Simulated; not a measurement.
# ZrCl3 on Al (100), part 2 of 4

This session takes Al and sets out to find where and how strongly ZrCl3 adsorbs.

DFT PBE+D3(BJ), scalar-relativistic, plane waves, PAW.

**3. ZrCl3 put at a bridge (Al-Al) site**

File input.yaml:

```yaml
crystal:
  lattice:
    - [5.6324246419, 0.0, 0.0]
    - [0.0, 5.6324246419, 0.0]
    - [0.0, 0.0, 25.777835825]
  atoms:
    - { symbol: Al, position: [0.25, 0.25, 0.3297406368] }
    - { symbol: Al, position: [0.25, 0.75, 0.3297406368] }
    - { symbol: Al, position: [0.75, 0.25, 0.3297406368] }
    - { symbol: Al, position: [0.75, 0.75, 0.3297406368] }
    - { symbol: Al, position: [0.5, 0.5, 0.4069916071] }
    - { symbol: Al, position: [0.5, 0.0, 0.4069916071] }
    - { symbol: Al, position: [0.0, 0.5, 0.4069916071] }
    - { symbol: Al, position: [0.0, 0.0, 0.4069916071] }
    - { symbol: Al, position: [0.75, 0.75, 0.4874728472] }
    - { symbol: Al, position: [0.75, 0.25, 0.4874728472] }
    - { symbol: Al, position: [0.25, 0.75, 0.4874728472] }
    - { symbol: Al, position: [0.25, 0.25, 0.4874728472] }
    - { symbol: Al, position: [0.0, 0.0, 0.5675312805] }
    - { symbol: Al, position: [0.0, 0.5, 0.5675312805] }
    - { symbol: Al, position: [0.5, 0.0, 0.5675312805] }
    - { symbol: Al, position: [0.5, 0.5, 0.5675312805] }
    - { symbol: Zr, position: [0.0, 0.25, 0.6691689826] }
    - { symbol: Cl, position: [-0.3719442786, 0.3739861679, 0.700348766] }
    - { symbol: Cl, position: [0.0785969682, -0.134106278, 0.700348766] }
    - { symbol: Cl, position: [0.2933473104, 0.5101201101, 0.700348766] }
basis:
  ecutwfc: 420
kpoints:
  mp_grid: { grid: [5, 5, 1] }
hamiltonian:
  xc: pbe
  dispersion: d3bj
scf:
  occupations: { method: gaussian, width: 0.1 }
output:
  forces: true
  eigenvalues: true
  write_density: true
  write_potential: true
  elf: true
  volumetric_format: npy
relax:
  adjacent_minimum: "off"
  f_tol: 0.03
  max_steps: 70
  constraints: [{ sites: [0, 1, 2, 3, 4, 5, 6, 7] }]
efield:
  axis: 3
  dipole_correction: true
  ramp_width: 0.04
```

Started as:

```bash
$ dft run input.yaml --threads 4 --pin off --max-ram 10240MiB --backend cpu --events-out ev --progress --plain --runs-dir out
```

Log:

```text
Warning: RAYON_NUM_THREADS=4 ignored (pool sized by the plan → 4); use --threads N
Engine: dft, aarch64-unknown-linux-gnu
Pseudopotentials: kind: paw
Pseudopotential: Al, paw, valence charge 3, recommended cutoff 420 eV (normal), Al.paw
Pseudopotential: Zr, paw, valence charge 12, recommended cutoff 420 eV (normal), Zr.paw
Pseudopotential: Cl, paw, valence charge 7, recommended cutoff 420 eV (normal), Cl.paw
Functional definition: PBE
  parameter kappa = 0.804
  parameter beta = 0.06672455060314922
  exchange = pbe_x(kappa = kappa, mu = beta*pi^2/3)
  correlation = pbe_c(beta = beta)
Crystal: 20 atoms, lattice volume = 817.781 Å³
Basis set: ecut = 420 eV, 15979 PW (Γ), exchange–correlation on 80×80×360 points (8 copies of the dense FFT grid, shifted against one another)
Bands: 61, of which v1, the nominal top of the filled ones, is band 41 counted from 1 (40 counted from 0)
Symmetry: 1 space group operations
Space group: P1 (ITA 1), of the structure as read, at distance tolerance 9.4e-5 Å
k-points: 13 of 25 (time reversal used)
Non-local potential: Al, projectors of the file, l = 0: 2, l = 1: 2, l = 2: 1
Non-local potential: Zr, projectors of the file, l = 0: 3, l = 1: 2, l = 2: 2, l = 3: 2
Non-local potential: Cl, projectors of the file, l = 0: 2, l = 1: 2, l = 2: 2
PAW form: soft (Blöchl's): semilocal exchange-correlation on the pseudo side does not see the compensation charge
PAW one-centre angular grid: Al, 110 points (default); XC on 64 Gauss nodes
PAW one-centre angular grid: Zr, 590 points (default); XC on 64 Gauss nodes
PAW one-centre angular grid: Cl, 110 points (default); XC on 64 Gauss nodes
Initial density: superposition of atomic densities (neutral atoms: chi_scale 0, normalization atom), corrected by the library's trained network
Initial wavefunctions: pseudopotential atomic-orbital guess
Functional: x = pbe(κ = 0.804, μ = 0.2195149727645171), c = pbe(β = 0.06672455060314922)
SCF iter   1: F=—  HF=-16025.726127 eV  |F-HF|=—  |Δ(HF+E_count)|=         —  Δρ=2.56e-3  dr2=4.19e-1  ethr=1.77e-3  p=-0.001 e·Å  D=-2.98e-4 V/Å  ΔV_dip=0.01 eV  dr2_dipole=1.24e-1  V_vac-E_F(+/−)=4.15/4.14 eV  ⟨swp⟩=13.0  Hψ=4837  notcnv=0  defer=1
efield: sawtooth ramp at fractional position 0.9950 (placed from the atoms, in the widest stretch of the axis that holds none; the zero of the levels goes with the place), width 0.0400; the density the first Hamiltonian is built on has a dipole p = -0.001 e·Å; the dipole correction subtracts the counter field D = -2.98e-4 V/Å, which shifts the + side's vacuum level by +0.01 eV against the − side's; the planar-averaged density in the ramp window peaks in size at 1.6e-5 e/Å³
preconditioner: auto → LDOS  [metal: Δε(μ)=0.019 eV  Ē_g=6.329 eV  σ=0.100 eV  W_gap=0.11  n_scr=102 (ndim 8)  ℏωp=10.6 eV  f_vac=0.477  D(μ)=8.24/eV (n_scr^D=38)  β→1.0]
SCF iter   2: F=—  HF=-16025.715985 eV  |F-HF|=—  |Δ(HF+E_count)|=   1.01e-2  Δρ=1.51e-3  dr2=4.97e-2  ethr=5.17e-4  p=-0.042 e·Å  D=-9.22e-3 V/Å  ΔV_dip=0.24 eV  dr2_dipole=1.36e-3  V_vac-E_F(+/−)=4.60/4.36 eV  ⟨swp⟩=2.0  Hψ=1364  notcnv=0  defer=59
SCF iter   3: F=—  HF=-16025.710418 eV  |F-HF|=—  |Δ(HF+E_count)|=   5.57e-3  Δρ=9.97e-4  dr2=3.03e-2  ethr=6.13e-5  p=-0.005 e·Å  D=-1.05e-3 V/Å  ΔV_dip=0.03 eV  dr2_dipole=3.33e-4  V_vac-E_F(+/−)=4.36/4.33 eV  ⟨swp⟩=2.0  Hψ=1174  notcnv=0  defer=59
SCF iter   4: F=—  HF=-16025.706015 eV  |F-HF|=—  |Δ(HF+E_count)|=   4.40e-3  Δρ=3.40e-4  dr2=4.55e-3  ethr=3.74e-5  p=-0.016 e·Å  D=-3.50e-3 V/Å  ΔV_dip=0.09 eV  dr2_dipole=5.35e-4  V_vac-E_F(+/−)=4.42/4.33 eV  ⟨swp⟩=2.0  Hψ=1005  notcnv=0  defer=59
SCF iter   5: F=—  HF=-16025.706271 eV  |F-HF|=—  |Δ(HF+E_count)|=   2.56e-4  Δρ=8.97e-5  dr2=4.10e-4  ethr=5.62e-6  p=-0.019 e·Å  D=-4.20e-3 V/Å  ΔV_dip=0.11 eV  dr2_dipole=4.29e-5  V_vac-E_F(+/−)=4.44/4.33 eV  ⟨swp⟩=2.0  Hψ=1147  notcnv=0  defer=16
SCF iter   6: F=-16025.706236 eV  HF=-16025.706242 eV  |F-HF|=5.56e-6  |Δ(HF+E_count)|=   2.91e-5  Δρ=2.11e-5  dr2=1.03e-5  ethr=2.78e-8  p=-0.020 e·Å  D=-4.53e-3 V/Å  ΔV_dip=0.12 eV  dr2_dipole=1.23e-6  V_vac-E_F(+/−)=4.45/4.33 eV  ⟨swp⟩=29.1  Hψ=9864  notcnv=0
SCF 1 converged in 6 iterations: F = -16025.706236 eV  dr2 = 1.03e-5
relax step   1: F+E_penalty+E_count = -16025.70623635 eV  Δ(F+E_penalty+E_count) = +0.000e0 eV  max|allowed force component| = 7.418e0 eV/Å  Δτ_max = 0.0000 Å  (6 SCF iters, dr2 threshold 2.25e-5 eV, accepted)
[... from here on, the SCF cycles and remarks between the steps are left out ...]
relax step   2: F+E_penalty+E_count = -16027.66825428 eV  Δ(F+E_penalty+E_count) = -1.962e0 eV  max|allowed force component| = 2.871e0 eV/Å  Δτ_max = 0.1946 Å  (5 SCF iters, dr2 threshold 1.00e-4 eV, accepted)
relax step   3: F+E_penalty+E_count = -16028.47449472 eV  Δ(F+E_penalty+E_count) = -8.062e-1 eV  max|allowed force component| = 8.443e-1 eV/Å  Δτ_max = 0.1943 Å  (6 SCF iters, dr2 threshold 1.00e-4 eV, accepted)
relax step   4: F+E_penalty+E_count = -16028.70510463 eV  Δ(F+E_penalty+E_count) = -2.306e-1 eV  max|allowed force component| = 2.749e-1 eV/Å  Δτ_max = 0.1947 Å  (6 SCF iters, dr2 threshold 6.17e-5 eV, accepted)
relax step   5: F+E_penalty+E_count = -16028.82486655 eV  Δ(F+E_penalty+E_count) = -1.198e-1 eV  max|allowed force component| = 3.937e-1 eV/Å  Δτ_max = 0.2000 Å  (8 SCF iters, dr2 threshold 6.54e-6 eV, accepted)
relax step   6: F+E_penalty+E_count = -16028.98036793 eV  Δ(F+E_penalty+E_count) = -1.555e-1 eV  max|allowed force component| = 5.240e-1 eV/Å  Δτ_max = 0.2000 Å  (6 SCF iters, dr2 threshold 1.64e-5 eV, accepted)
relax step   7: F+E_penalty+E_count = -16029.15990364 eV  Δ(F+E_penalty+E_count) = -1.795e-1 eV  max|allowed force component| = 6.973e-1 eV/Å  Δτ_max = 0.1910 Å  (6 SCF iters, dr2 threshold 1.00e-4 eV, accepted)
relax step   8: F+E_penalty+E_count = -16029.36239250 eV  Δ(F+E_penalty+E_count) = -2.025e-1 eV  max|allowed force component| = 5.254e-1 eV/Å  Δτ_max = 0.1952 Å  (5 SCF iters, dr2 threshold 1.00e-4 eV, accepted)
relax step   9: F+E_penalty+E_count = -16029.52247340 eV  Δ(F+E_penalty+E_count) = -1.601e-1 eV  max|allowed force component| = 3.076e-1 eV/Å  Δτ_max = 0.1992 Å  (5 SCF iters, dr2 threshold 1.00e-4 eV, accepted)
relax step  10: F+E_penalty+E_count = -16029.64172144 eV  Δ(F+E_penalty+E_count) = -1.192e-1 eV  max|allowed force component| = 1.970e-1 eV/Å  Δτ_max = 0.1949 Å  (6 SCF iters, dr2 threshold 3.24e-5 eV, accepted)
relax step  11: F+E_penalty+E_count = -16029.72632958 eV  Δ(F+E_penalty+E_count) = -8.461e-2 eV  max|allowed force component| = 1.454e-1 eV/Å  Δτ_max = 0.2000 Å  (6 SCF iters, dr2 threshold 1.33e-5 eV, accepted)
relax step  12: F+E_penalty+E_count = -16029.78983406 eV  Δ(F+E_penalty+E_count) = -6.350e-2 eV  max|allowed force component| = 1.636e-1 eV/Å  Δτ_max = 0.1949 Å  (7 SCF iters, dr2 threshold 8.67e-6 eV, accepted)
relax step  13: F+E_penalty+E_count = -16029.84554950 eV  Δ(F+E_penalty+E_count) = -5.572e-2 eV  max|allowed force component| = 1.441e-1 eV/Å  Δτ_max = 0.1939 Å  (7 SCF iters, dr2 threshold 1.46e-5 eV, accepted)
relax step  14: F+E_penalty+E_count = -16029.90464739 eV  Δ(F+E_penalty+E_count) = -5.910e-2 eV  max|allowed force component| = 9.347e-2 eV/Å  Δτ_max = 0.1990 Å  (6 SCF iters, dr2 threshold 1.61e-5 eV, accepted)
relax step  15: F+E_penalty+E_count = -16029.93508792 eV  Δ(F+E_penalty+E_count) = -3.044e-2 eV  max|allowed force component| = 1.823e-1 eV/Å  Δτ_max = 0.1964 Å  (7 SCF iters, dr2 threshold 3.68e-6 eV, accepted)
relax step  16: F+E_penalty+E_count = -16029.97416523 eV  Δ(F+E_penalty+E_count) = -3.908e-2 eV  max|allowed force component| = 9.553e-2 eV/Å  Δτ_max = 0.2000 Å  (6 SCF iters, dr2 threshold 1.40e-5 eV, accepted)
relax step  17: F+E_penalty+E_count = -16029.99610894 eV  Δ(F+E_penalty+E_count) = -2.194e-2 eV  max|allowed force component| = 2.157e-1 eV/Å  Δτ_max = 0.1922 Å  (7 SCF iters, dr2 threshold 2.51e-6 eV, accepted)
relax step  18: F+E_penalty+E_count = -16029.99062113 eV  Δ(F+E_penalty+E_count) = +5.488e-3 eV  max|allowed force component| = 4.552e-1 eV/Å  Δτ_max = 0.1847 Å  (6 SCF iters, dr2 threshold 1.28e-5 eV, rejected (line search))
relax step  19: F+E_penalty+E_count = -16030.00313226 eV  Δ(F+E_penalty+E_count) = -7.023e-3 eV  max|allowed force component| = 2.579e-2 eV/Å  Δτ_max = 0.0884 Å  (8 SCF iters, accepted)
relax step  20: F+E_penalty+E_count = -16030.00582797 eV  Δ(F+E_penalty+E_count) = -2.696e-3 eV  max|allowed force component| = 3.351e-2 eV/Å  Δτ_max = 0.0951 Å  (8 SCF iters, accepted)
relax step  21: F+E_penalty+E_count = -16030.00734718 eV  Δ(F+E_penalty+E_count) = -1.519e-3 eV  max|allowed force component| = 4.937e-2 eV/Å  Δτ_max = 0.0954 Å  (7 SCF iters, accepted)
relax step  22: F+E_penalty+E_count = -16030.00810491 eV  Δ(F+E_penalty+E_count) = -7.577e-4 eV  max|allowed force component| = 2.891e-2 eV/Å  Δτ_max = 0.0490 Å  (5 SCF iters, dr2 threshold 2.44e-6 eV, accepted)
relax step  23: F+E_penalty+E_count = -16030.00810661 eV  Δ(F+E_penalty+E_count) = -1.697e-6 eV  max|allowed force component| = 2.899e-2 eV/Å  Δτ_max = 0.0000 Å  (4 SCF iters, accepted)
WARN: The output density's exchange-correlation potential varies sharply where the density is thin. Do not read a vacuum level from v_tot or v_xc, or from such a field of the output density. On a cell that repeats whose density bears no net charge and no dipole along the vacuum's axis use v_es (v_loc + v_h of the components); under efield.dipole_correction with no amplitude use v_es + v_field, which holds any external_charges[].barrier, or the levels of the report's work_function block, which leave it out; under a non-zero efield.amplitude the vacuum is tilted and has no level; on a cell that repeats and bears such a dipole with no correction it is tilted too, and efield.dipole_correction with no amplitude gives each side of its ramp a level where efield: is served; in a cell that repeats whose density bears a net charge (total_charge, or a fill off its count) it is curved and has none; of a slab under crystal.periodic whose density bears no net charge use v_es, which has a level on each side, short of where the two are joined; of another it falls or rises all the way out and has none; of a slab beside external_charges read slab_vacuum_level instead, which it has where they leave it neutral. The grid or the basis barely resolves most such structure, and the values can differ between equally converged runs; as a rule a tighter scf.convergence.dr2_threshold does not remove it. Where the density itself ripples (under the LDA too) a higher basis.ecutwfc lessens it. The files hold the spikes' plane waves up to the density's cutoff. Files: v_tot_of_output_density and the like, and their columns of v_z.tsv (output.write_potential); v_xc_of_output_density and the like, and their columns of v_comp_z.tsv (output.write_potential_components). Measured: with its Gaussian average of σ = 0.25 Å subtracted twice, the exchange-correlation potential is over 0.1 eV at 69 of the grid points where the equally averaged density (valence and model cores) is under 1e-3 e/Å³, and 0.531 eV at the most among them, at an averaged density of 8.6e-4 e/Å³. The input density's (outcome.potential() and, of a run that writes arrays, v_tot and v_xc) is over 0.1 eV, so measured, at 69 points of its own thin density, 0.531 eV at the most. See output.write_potential in the manual, Limitations
SCF converged after 4 iterations
Free energy (F): -16030.008107 eV
Harris-Foulkes:  -16030.008107 eV  (|F-HF|=1.79e-9)
Internal energy: -16029.954538 eV  (E = F + TS)
E sigma→0 (E₀):  -16029.981322 eV
Entropy (-TS):   -0.053568 eV (-2.678 meV/atom)
Fermi energy:    0.695306 eV
Dipole field:    D = -0.041883 V/Å  (p = -0.189285 e·Å, saw-weighted, corrected)
Work function:   Φ+ = 5.3447 eV   Φ− = 4.2650 eV
Levels:          The Fermi level and band energies are counted from a zero that moves with the ramp; work functions are not
--- Per-component energies (eV) ---
  E_band       = -586.671935
  E_kinetic    = 1170.143965
  E_local      = -24641.827757  (includes V_loc(G=0)·N_el)
  E_nonlocal   = 332.603621
  E_hartree    = 11844.645693
  E_xc         = -1111.727989
  E_vxc        = -1010.573903  (∫ρ·V_xc dr)
  E_paw        = -12408.772047  (= ΣΔE_a)
  E_vpaw       = -128.780629  (= ΣTr[D̂ρ^β])
  E_aug_tail   = 0.000263  (compensation charges beyond the density's cutoff)
  E_efield     = 0.003964  (sawtooth field / dipole correction)
  E_vefield    = 2.476381  (∫n·V_field dr)
  E_ewald      = 8790.011036
  E_disp       = -5.035288  (pairwise vdW)
  E_smearing   = -0.053568  (= −TS)
  E_closure    = -0.000000  (closes the sum)
  Σ components = -16030.008107   (vs F -16030.008107, Δ=0.00e0)
--- Forces (eV/Å), atoms counted from 1 ---
  atom   1  Al     0.03907996     0.00652470    -0.19332986
  atom   2  Al    -0.01741545    -0.02108586    -0.17445266
  atom   3  Al    -0.00576029    -0.00542885    -0.23630592
  atom   4  Al     0.00398892     0.03858189    -0.19376610
  atom   5  Al    -0.06959494     0.01475843     0.14954213
  atom   6  Al    -0.01480909    -0.01616772     0.16123563
  atom   7  Al     0.03822616     0.03409205     0.34000390
  atom   8  Al     0.01706203    -0.06862844     0.14880648
  atom   9  Al     0.00206227     0.00276216    -0.00211584
  atom  10  Al     0.00344000     0.00602385    -0.00191820
  atom  11  Al     0.00064253     0.00088274    -0.00528627
  atom  12  Al     0.00085303     0.00227211    -0.00534752
  atom  13  Al     0.00107238    -0.00258907    -0.00347828
  atom  14  Al     0.01613001     0.00898267     0.02899228
  atom  15  Al    -0.00151464     0.00222825     0.00172111
  atom  16  Al    -0.00283230     0.00469148    -0.00475144
  atom  17  Zr     0.00942193     0.00500700     0.02800859
  atom  18  Cl    -0.00668684     0.00316679    -0.00452192
  atom  19  Cl     0.00365909    -0.00855412    -0.01309039
  atom  20  Cl    -0.01700899    -0.00755548    -0.01991926
  max |Σ_I F_I| component: 3.54e-5 eV/Å
--- Band table (eV; the first three rows and the last of 13) ---
  k-point 0: bands = ["-49.3783", "-27.5433", "-27.5176", "-27.3217", "-16.0840", "-14.7230", "-14.5963", "-10.1034", "-8.8610", "-6.7800", "-5.6610", "-5.5771", "-5.5558", "-5.5397", "-5.2533", "-4.9501", "-4.7393", "-4.3664", "-4.3411", "-4.2295", "-4.1198", "-3.8110", "-3.6489", "-3.4797", "-3.1067", "-2.8801", "-2.5885", "-2.3982", "-2.1740", "-2.1139", "-2.0017", "-1.9201", "-1.7304", "-1.7130", "-1.2298", "-0.6705", "-0.6057", "-0.3202", "-0.2963", "0.1242", "0.1740", "0.5983", "0.6076", "0.9813", "1.0462", "1.3672", "1.4520", "1.9120", "1.9165", "2.0123", "2.1883", "2.2878", "2.4230", "3.1605", "3.2552", "3.4025", "3.4805", "3.9039", "3.9973", "4.3238", "4.5405"]
[... 3 lines left out ...]
--- Relaxed structure (23 steps of the walk, 22 accepted, 0 SCFs on fresh bases) ---
  F+E_penalty+E_count = -16030.00810661 eV   max|allowed force component| = 2.899e-2 eV/Å
  atoms:
    - { symbol: Al, position: [0.25, 0.25, 0.32974063680000004] }
    - { symbol: Al, position: [0.25, 0.75, 0.32974063680000004] }
    - { symbol: Al, position: [0.75, 0.25, 0.32974063680000004] }
    - { symbol: Al, position: [0.75, 0.75, 0.32974063680000004] }
    - { symbol: Al, position: [0.5, 0.5, 0.40699160710000004] }
    - { symbol: Al, position: [0.5, 0.0, 0.40699160710000004] }
    - { symbol: Al, position: [0.0, 0.5, 0.40699160710000004] }
    - { symbol: Al, position: [0.0, 0.0, 0.40699160710000004] }
    - { symbol: Al, position: [0.7504562500969241, 0.7508715699335742, 0.4886343763679086] }
    - { symbol: Al, position: [0.743385003126129, 0.24252829482926747, 0.48541056410581773] }
    - { symbol: Al, position: [0.2555673992671608, 0.7546654037949638, 0.4912652635087931] }
    - { symbol: Al, position: [0.2517398015746551, 0.2498274984227835, 0.4887691532403128] }
    - { symbol: Al, position: [-0.00729994859180934, 0.011082497589193748, 0.5656582284263612] }
    - { symbol: Al, position: [-0.006863177917222886, 0.49283927616358714, 0.564238875815687] }
    - { symbol: Al, position: [0.4996795528023999, -0.0019069629978446558, 0.572445415117545] }
    - { symbol: Al, position: [0.5125626489640157, 0.4913300331029378, 0.5657668042435509] }
    - { symbol: Zr, position: [-0.23904365697704189, 0.25854051687310486, 0.658401600042365] }
    - { symbol: Cl, position: [-0.4799928751722065, 0.46713378706464803, 0.7167447307710382] }
    - { symbol: Cl, position: [-0.03602201071979748, 0.013363831609029464, 0.7168211892608706] }
    - { symbol: Cl, position: [0.07042673194941132, 0.5638311609066422, 0.6516867278817913] }
```

Wall time 11 min (4 threads of Arm Neoverse V1, shared host); peak memory 1.7 GiB.

Step by step:

| step | energy from step 1 (eV/cell) | largest force component (eV/Å) |
| --- | --- | --- |
| 1 | 0.0000 | 7.4179 |
| 2 | -1.9620 | 2.8708 |
| 3 | -2.7683 | 0.8443 |
| 4 | -2.9989 | 0.2749 |
| 5 | -3.1186 | 0.3937 |
| 6 | -3.2741 | 0.5240 |
| 7 | -3.4537 | 0.6973 |
| 8 | -3.6562 | 0.5254 |
| 9 | -3.8162 | 0.3076 |
| 10 | -3.9355 | 0.1970 |
| 11 | -4.0201 | 0.1454 |
| 12 | -4.0836 | 0.1636 |
| 13 | -4.1393 | 0.1441 |
| 14 | -4.1984 | 0.0935 |
| 15 | -4.2289 | 0.1823 |
| 16 | -4.2679 | 0.0955 |
| 17 | -4.2899 | 0.2157 |
| 18 | -4.2844 | 0.4552 |
| 19 | -4.2969 | 0.0258 |
| 20 | -4.2996 | 0.0335 |
| 21 | -4.3011 | 0.0494 |
| 22 | -4.3019 | 0.0289 |
| 23 | -4.3019 | 0.0290 |

Step 1 is the start. Step 18 was tried and not accepted.

From the log: work function 5.34 eV (top face), 4.27 eV (bottom face); dipole along +c -0.189 e·Å per cell.

Density in a lattice plane of the grid's cell (edges 5.63 and 25.78 Å, at 0.000 of the third edge), which holds Al and Cl.

Ten even steps from '0' (0.00 e/Å³) to '9' (1.68 e/Å³):
```
000000
000000
000000
000000
400001
910005
000000
100011
011011
011011
111111
011011
011011
000000
000000
000000
000000
000000
000000
000000
```
Columns run along the first of these edges and rows up along the second, over one cell in 6 and 20 even steps from the bottom left corner. Atoms in the plane (fractional): Al at (0.50, 0.41), Al at (0.00, 0.41), Al at (0.99, 0.57), Al at (0.50, 0.57), Cl at (0.96, 0.72).

ELF in the same plane.

Values, 12 rows by 6 columns:
```
0.00 0.00 0.00 0.00 0.00 0.00
0.01 0.00 0.00 0.00 0.00 0.00
0.88 0.62 0.02 0.00 0.19 0.81
0.61 0.14 0.01 0.08 0.03 0.28
0.11 0.78 0.74 0.21 0.75 0.78
0.28 0.58 0.55 0.24 0.56 0.60
0.15 0.61 0.60 0.12 0.58 0.59
0.23 0.63 0.62 0.23 0.60 0.61
0.04 0.10 0.11 0.05 0.13 0.11
0.00 0.00 0.00 0.00 0.00 0.00
0.00 0.00 0.00 0.00 0.00 0.00
0.00 0.00 0.00 0.00 0.00 0.00
```
Columns run along the first of these edges and rows up along the second, over one cell in 6 and 12 even steps from the bottom left corner. Atoms in the plane (fractional): Al at (0.50, 0.41), Al at (0.00, 0.41), Al at (0.99, 0.57), Al at (0.50, 0.57), Cl at (0.96, 0.72).

Both are smooth fields of the valence electrons: close to the nuclei they are not physical.

Outside the cores ELF peaks at 0.90 in the shell around Cl, 0.8 Å from Cl; 0.88 on the Al–Zr line, 1.1 Å from Al; 0.82 beside Al, off the lines to its neighbours, 1.1 Å from Al.

[end of part 2 of 4]
